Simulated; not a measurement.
# CdTe: energies, forces and stress near the listed structure

How do energy, forces, pressure and gap of CdTe change under random distortions, further strains and shifts, swapped elements, distortions that keep the symmetry? Each case is one self-consistent run.

The COD entry's cell or inner coordinates are ideal or old and differ from later refinements, so a difference from it is no clean test against experiment.

Computed with an electronic-structure code (DFT PBE, scalar-relativistic, plane waves, PAW, unless a step's input says otherwise).

2 further runs of the same task are left out: 2 set aside as unsound or not needed.

## Step 1: The structure to begin with

Symmetry: F-43m, No. 216, cubic system. The conventional cell has a = 6.410 Å, b = 6.410 Å, c = 6.410 Å, α = 90.00°, β = 90.00°, γ = 90.00°. Cd (site symmetry -43m) has 4 Te at 2.78 Å as nearest neighbours. Around Te (site symmetry -43m) lie 4 Cd at 2.78 Å.

As a file:

```cif
data_structure
_symmetry_space_group_name_H-M 'F-43m'
_symmetry_Int_Tables_number 216
_cell_length_a 6.4100
_cell_length_b 6.4100
_cell_length_c 6.4100
_cell_angle_alpha 90.000
_cell_angle_beta 90.000
_cell_angle_gamma 90.000
_cell_volume 263.37
loop_
_atom_site_label
_atom_site_type_symbol
_atom_site_symmetry_multiplicity
_atom_site_Wyckoff_symbol
_atom_site_fract_x
_atom_site_fract_y
_atom_site_fract_z
_atom_site_occupancy
Cd1 Cd 4 a 0.00000 0.00000 0.00000 1
Te1 Te 4 c 0.25000 0.25000 0.25000 1
```

The structure comes from the Crystallography Open Database.

## Step 2: A change within a subgroup

The change: strain xx, yy, zz, yz, xz, xy = -1.2, +0.3, +0.3, -1.0, +0.0, +0.0 %; atoms moved by 0.25 Å root mean square, at most 0.25 Å.

File input.yaml:

```yaml
crystal:
  lattice:
    - [0.0, 3.18221245, 3.18221245]
    - [3.1653862, -0.03124875, 3.2134612]
    - [3.1653862, 3.2134612, -0.03124875]
  atoms:
    - { symbol: Cd, position: [-0.0390015601, 0.0390015601, 0.0390015601] }
    - { symbol: Te, position: [0.7890015601, 0.7109984399, 0.7109984399] }
basis:
  ecutwfc: 420
kpoints:
  mp_grid: { grid: [8, 8, 8] }
hamiltonian:
  xc: pbe
scf:
  occupations: { method: gaussian, width: 0.02 }
output:
  forces: true
  stress: true
  eigenvalues: true
  populations: true
```

On the command line:

```
dft run input.yaml --threads 1 --pin off --max-ram 1331MiB --backend cpu --events-out ev --progress --plain --runs-dir out
```

Log, cut to the lines that bear on the results:

```text
Warning: RAYON_NUM_THREADS=1 ignored (pool sized by the plan → 1); use --threads N
[...]
Pseudopotentials: kind: paw
Pseudopotential: Cd, paw, valence charge 20, recommended cutoff 420 eV (normal), Cd.paw
Pseudopotential: Te, paw, valence charge 16, recommended cutoff 420 eV (normal), Te.paw
Functional definition: PBE
[...]
Crystal: 2 atoms, lattice volume = 65.367 Å³
Basis set: ecut = 420 eV, 1271 PW (Γ), exchange–correlation on 64×64×64 points (8 copies of the dense FFT grid, shifted against one another)
Bands: 22, of which v1, the nominal top of the filled ones, is band 18 counted from 1 (17 counted from 0)
Symmetry: 4 space group operations
Space group: Imm2 (ITA 44), of the structure as read, at distance tolerance 4.0e-5 Å
k-points: 95 of 512 (time reversal used)
[...]
SCF iter   1: F=—  HF=-15234.715704 eV  |F-HF|=—  |Δ(HF+E_count)|=         —  Δρ=1.34e-3  dr2=2.34e-3  ethr=1.77e-3  ⟨swp⟩=6.3  Hψ=10121  notcnv=0
[...]
SCF iter   6: F=-15234.715311 eV  HF=-15234.715311 eV  |F-HF|=2.22e-8  |Δ(HF+E_count)|=   4.56e-7  Δρ=4.60e-6  dr2=9.71e-9  ethr=2.78e-10  ⟨swp⟩=6.1  Hψ=8971  notcnv=0
[...]
SCF converged after 6 iterations
Free energy (F): -15234.715311 eV
[...]
E sigma→0 (E₀):  -15234.715311 eV
Fermi energy:    8.607450 eV
[...]
--- Forces (eV/Å), atoms counted from 1 ---
  atom   1  Cd    -2.13793833     0.00000000     0.00000000
  atom   2  Te     2.13794357    -0.00000000    -0.00000000
[...]
--- Stress (GPa, compression-positive) ---
        4.506275      -0.000000      -0.000000
       -0.000000       9.362945      -9.151227
       -0.000000      -9.151227       9.362945
  P = ⅓ Tr σ = 7.7441 GPa (77.441 kbar)
--- Band table (eV; the first three rows and the last of 95) ---
  k-point 0: bands = ["-94.4180", "-55.5177", "-55.4763", "-55.4553", "-28.1245", "-28.1053", "-28.0542", "-27.9912", "-27.9871", "-3.6312", "-0.8118", "-0.5090", "-0.3973", "-0.3603", "-0.2438", "7.2998", "8.1574", "8.1667", "9.0482", "12.6366", "12.8600", "13.2936"]
[...]
--- Löwdin populations: 2 sites ---
  site symbol       q [e]
     0     Cd     18.8388
     1     Te     16.9446
  spilling = 0.006018 (of n_electrons = 36.000000)
```

Wall time 25 s (1 thread of an Arm CPU, shared host); peak memory 0.42 GiB.

By site:

```csv
atom,Löwdin electrons
Cd1,18.84
Te2,16.94
```

The Löwdin counts miss 0.22 of the 36 electrons, which the atomic orbitals do not span, so they are no charges.

## Step 3: Changed: dr2_threshold 1.0e-08, chi_scale 0.0

input.yaml, as its differences from that of step 2:

```diff
@@ -16,6 +16,7 @@
   occupations: { method: gaussian, width: 0.02 }
+  convergence: { dr2_threshold: 1.0e-08 }
+  initial_density: { chi_scale: 0.0 }
 output:
   forces: true
+  eigenvalues: true
   stress: true
-  eigenvalues: true
-  populations: true
```

On the command line:

```
dft run input.yaml --threads 1 --pin off --max-ram 1331MiB --backend cpu --events-out ev --progress --plain --runs-dir out
```

Log, cut to the lines that bear on the results:

```text
Warning: output.stress: scf.convergence.dr2_threshold = 1e-8 eV is looser than the 2e-10 eV advised for a printed stress (1e-10 eV for each atom of the cell: 2). What an SCF threshold leaves in a stress goes as its square root, and in the free energy as the threshold itself, and one [...]
Warning: RAYON_NUM_THREADS=1 ignored (pool sized by the plan → 1); use --threads N
[...]
[... 4 set-up lines as earlier in the session ...]
[...]
Crystal: 2 atoms, lattice volume = 65.367 Å³
Basis set: ecut = 420 eV, 1271 PW (Γ), exchange–correlation on 64×64×64 points (8 copies of the dense FFT grid, shifted against one another)
Bands: 22, of which v1, the nominal top of the filled ones, is band 18 counted from 1 (17 counted from 0)
[... 2 set-up lines as earlier in the session ...]
k-points: 95 of 512 (time reversal used)
[...]
SCF iter   1: F=—  HF=-15235.007916 eV  |F-HF|=—  |Δ(HF+E_count)|=         —  Δρ=2.67e-2  dr2=9.08e-1  ethr=3.10e-3  ⟨swp⟩=5.7  Hψ=9879  notcnv=0
[...]
SCF iter   8: F=-15234.715311 eV  HF=-15234.715311 eV  |F-HF|=9.64e-10  |Δ(HF+E_count)|=   1.76e-8  Δρ=2.59e-6  dr2=3.36e-9  ethr=2.78e-11  ⟨swp⟩=4.1  Hψ=8907  notcnv=0
[...]
SCF converged after 8 iterations
Free energy (F): -15234.715311 eV
[...]
E sigma→0 (E₀):  -15234.715311 eV
Fermi energy:    8.607374 eV
[...]
--- Forces (eV/Å), atoms counted from 1 ---
  atom   1  Cd    -2.13794734     0.00000000     0.00000000
  atom   2  Te     2.13793513    -0.00000000    -0.00000000
[...]
--- Stress (GPa, compression-positive) ---
        4.506432      -0.000000      -0.000000
       -0.000000       9.363073      -9.151222
       -0.000000      -9.151222       9.363073
  P = ⅓ Tr σ = 7.7442 GPa (77.442 kbar)
--- Band table (eV; the first three rows and the last of 95) ---
  k-point 0: bands = ["-94.4181", "-55.5178", "-55.4763", "-55.4553", "-28.1246", "-28.1054", "-28.0543", "-27.9914", "-27.9873", "-3.6312", "-0.8118", "-0.5090", "-0.3974", "-0.3604", "-0.2439", "7.2998", "8.1574", "8.1667", "9.0481", "12.6365", "12.8600", "13.2935"]
[...]
```

It took 23 s on 1 thread of an Arm CPU, shared host; peak memory 0.41 GiB.

| run | ending | energy change | pressure (GPa) | gap (eV) | force (eV/Å) | cycles | time |
| --- | --- | --- | --- | --- | --- | --- | --- |
| step 2 | converged | 0 | 7.7 | 0.88 | 2.14 | 6 | 25 s |
| variant | converged | 0.0 meV/atom | 7.7 | 0.88 | 2.14 | 8 | 23 s |

The changed convergence setting and start doesn't alter the result here (within 0.5 meV/atom). Cost: 8 SCF cycles against 6.

## Step 4: Forces of step 2

Sizes of the forces (eV/Å): Cd1 2.14, Te2 2.14.

## Step 5: A random distortion, cell strained

The change: strain xx, yy, zz, yz, xz, xy = -3.6, -3.6, -3.3, +0.5, -0.5, -0.3 %; atoms moved by 0.03 Å root mean square, at most 0.03 Å.

File input.yaml:

```yaml
crystal:
  lattice:
    - [-0.0231401, 3.105004, 3.1148754]
    - [3.0762231, 0.0074997, 3.0842356]
    - [3.0823126, 3.0804537, 0.0014102]
  atoms:
    - { symbol: Cd, position: [-0.0004617785, -0.0063900156, 2.80811e-05] }
    - { symbol: Te, position: [0.7504617785, 0.7563900156, 0.7499719189] }
basis:
  ecutwfc: 420
kpoints:
  mp_grid: { grid: [8, 8, 8] }
hamiltonian:
  xc: pbe
scf:
  occupations: { method: gaussian, width: 0.02 }
output:
  forces: true
  stress: true
  eigenvalues: true
```

On the command line:

```
dft run input.yaml --threads 1 --pin off --max-ram 1331MiB --backend cpu --events-out ev --progress --plain --runs-dir out
```

Log, cut to the lines that bear on the results:

```text
Warning: RAYON_NUM_THREADS=1 ignored (pool sized by the plan → 1); use --threads N
[...]
[... 4 set-up lines as earlier in the session ...]
[...]
Crystal: 2 atoms, lattice volume = 59.169 Å³
Basis set: ecut = 420 eV, 1173 PW (Γ), exchange–correlation on 60×60×60 points (8 copies of the dense FFT grid, shifted against one another)
Bands: 22, of which v1, the nominal top of the filled ones, is band 18 counted from 1 (17 counted from 0)
Symmetry: 1 space group operations
Space group: P1 (ITA 1), of the structure as read, at distance tolerance 3.9e-5 Å
k-points: 260 of 512 (time reversal used)
[...]
SCF iter   1: F=—  HF=-15234.930191 eV  |F-HF|=—  |Δ(HF+E_count)|=         —  Δρ=1.21e-3  dr2=1.73e-3  ethr=1.77e-3  ⟨swp⟩=6.2  Hψ=27522  notcnv=0
[...]
SCF iter   6: F=-15234.929725 eV  HF=-15234.929725 eV  |F-HF|=2.15e-9  |Δ(HF+E_count)|=   3.10e-7  Δρ=2.93e-6  dr2=5.16e-9  ethr=2.78e-10  ⟨swp⟩=6.5  Hψ=23867  notcnv=0
[...]
SCF converged after 6 iterations
Free energy (F): -15234.929725 eV
[...]
E sigma→0 (E₀):  -15234.929725 eV
Fermi energy:    10.249062 eV
[...]
--- Forces (eV/Å), atoms counted from 1 ---
  atom   1  Cd     0.18029962     0.17153780     0.39299190
  atom   2  Te    -0.18029362    -0.17152933    -0.39297522
[...]
--- Stress (GPa, compression-positive) ---
       11.648229       1.828314       0.808507
        1.828314      11.694554       0.686462
        0.808507       0.686462      11.591931
  P = ⅓ Tr σ = 11.6449 GPa (116.449 kbar)
--- Band table (eV; the first three rows and the last of 260) ---
  k-point 0: bands = ["-92.9326", "-54.0046", "-53.9963", "-53.9930", "-26.7816", "-26.7746", "-26.7666", "-26.7568", "-26.7555", "-2.4709", "0.7065", "0.7491", "0.7770", "1.1246", "1.1252", "9.5646", "9.6103", "9.6747", "10.8234", "14.0067", "14.1501", "14.1923"]
[...]
```

Run time: 46 s. Hardware: 1 thread of an Arm CPU, shared host; peak memory 0.57 GiB.

Sizes of the forces (eV/Å): Cd1 0.47, Te2 0.47.

## Step 6: A distortion that keeps the symmetry

What differs from the listed cell: strain xx, yy, zz, yz, xz, xy = +1.9, +1.9, +1.9, +0.0, +0.0, +0.0 %.

File input.yaml:

```yaml
crystal:
  lattice:
    - [0.0, 3.2649335, 3.2649335]
    - [3.2649335, 0.0, 3.2649335]
    - [3.2649335, 3.2649335, 0.0]
  atoms:
    - { symbol: Cd, position: [0.0, 0.0, 0.0] }
    - { symbol: Te, position: [0.75, 0.75, 0.75] }
basis:
  ecutwfc: 420
kpoints:
  mp_grid: { grid: [8, 8, 8] }
hamiltonian:
  xc: pbe
scf:
  occupations: { method: gaussian, width: 0.02 }
output:
  forces: true
  stress: true
  eigenvalues: true
```

On the command line:

```
dft run input.yaml --threads 1 --pin off --max-ram 1331MiB --backend cpu --events-out ev --progress --plain --runs-dir out
```

Log, cut to the lines that bear on the results:

```text
Warning: RAYON_NUM_THREADS=1 ignored (pool sized by the plan → 1); use --threads N
[...]
[... 4 set-up lines as earlier in the session ...]
[...]
Crystal: 2 atoms, lattice volume = 69.607 Å³
Basis set: ecut = 420 eV, 1363 PW (Γ), exchange–correlation on 64×64×64 points (8 copies of the dense FFT grid, shifted against one another)
Bands: 22, of which v1, the nominal top of the filled ones, is band 18 counted from 1 (17 counted from 0)
Symmetry: 24 space group operations
Space group: F-43m (ITA 216), of the structure as read, at distance tolerance 4.1e-5 Å
k-points: 29 of 512 (time reversal used)
[...]
SCF iter   1: F=—  HF=-15235.325959 eV  |F-HF|=—  |Δ(HF+E_count)|=         —  Δρ=1.46e-3  dr2=3.73e-3  ethr=1.77e-3  ⟨swp⟩=6.3  Hψ=3059  notcnv=0
[...]
SCF iter   6: F=-15235.325253 eV  HF=-15235.325253 eV  |F-HF|=2.06e-8  |Δ(HF+E_count)|=   1.45e-6  Δρ=2.66e-6  dr2=4.88e-9  ethr=2.78e-10  ⟨swp⟩=6.8  Hψ=2878  notcnv=0
[...]
SCF converged after 6 iterations
Free energy (F): -15235.325253 eV
[...]
E sigma→0 (E₀):  -15235.325253 eV
Fermi energy:    7.497860 eV
[...]
--- Forces (eV/Å), atoms counted from 1 ---
  atom   1  Cd    -0.00000000     0.00000000     0.00000000
  atom   2  Te     0.00000000    -0.00000000     0.00000000
[...]
--- Stress (GPa, compression-positive) ---
        1.561730       0.000000      -0.000000
        0.000000       1.561730       0.000000
       -0.000000       0.000000       1.561730
  P = ⅓ Tr σ = 1.5617 GPa (15.617 kbar)
--- Band table (eV; the first three rows and the last of 29) ---
  k-point 0: bands = ["-94.9157", "-55.9781", "-55.9781", "-55.9781", "-28.8253", "-28.8253", "-28.8253", "-28.8180", "-28.8180", "-3.9013", "-1.0565", "-1.0565", "-1.0565", "-0.8118", "-0.8118", "7.1452", "7.1452", "7.1452", "7.8499", "11.7787", "11.7787", "11.7787"]
[...]
```

Run time: 7.5 s. Hardware: 1 thread of an Arm CPU, shared host; peak memory 0.35 GiB.

[end of part 1 of 2]
